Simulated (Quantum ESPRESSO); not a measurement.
ZrB:

```
Zr B
1.0
     0.00000    2.32500    2.32500
     2.32500    0.00000    2.32500
     2.32500    2.32500    0.00000
Zr B
1 1
Direct
  0.00000 0.00000 0.00000
  0.50000 0.50000 0.50000
```

Base run:

```yaml
Program: Quantum ESPRESSO 7.5
Functional: PBEsol
Potentials_or_basis: GBRV 1.5 PBEsol
Cutoff: 612 eV
Density_cutoff: 4898 eV
k_mesh: 10 × 10 × 10
Occupations: fermi-dirac, width 0.05 eV
Spin: no spin polarisation
```

Its results: band gap on the k mesh none (metal or under the smearing width); pressure 29.1 GPa.

Question: The run is repeated on the same cell with these changes: hubbard terms from none to Zr d U = 4 eV; hubbard projectors from none to ortho-atomic. What comes out?

Answer: Band gap on the k mesh none (metal or under the smearing width); pressure 36.5 GPa.

Caveats: the pressure on the cell as given is tens of GPa; U without spin polarisation on a metal has little footing (some runs); the U is typed as a test and isn't derived for this compound (some runs).

Not every run made on this cell is shown here.

Wall-clock times with 2 atoms in the input: PBEsol+U single point, 9.7 s on 2 MPI ranks of Intel Xeon Platinum 8375C (Ice Lake); PBEsol band structure, 13 s on 2 MPI ranks of Arm Neoverse V1. This isn't a like-for-like benchmark. The hosts were shared with other jobs.
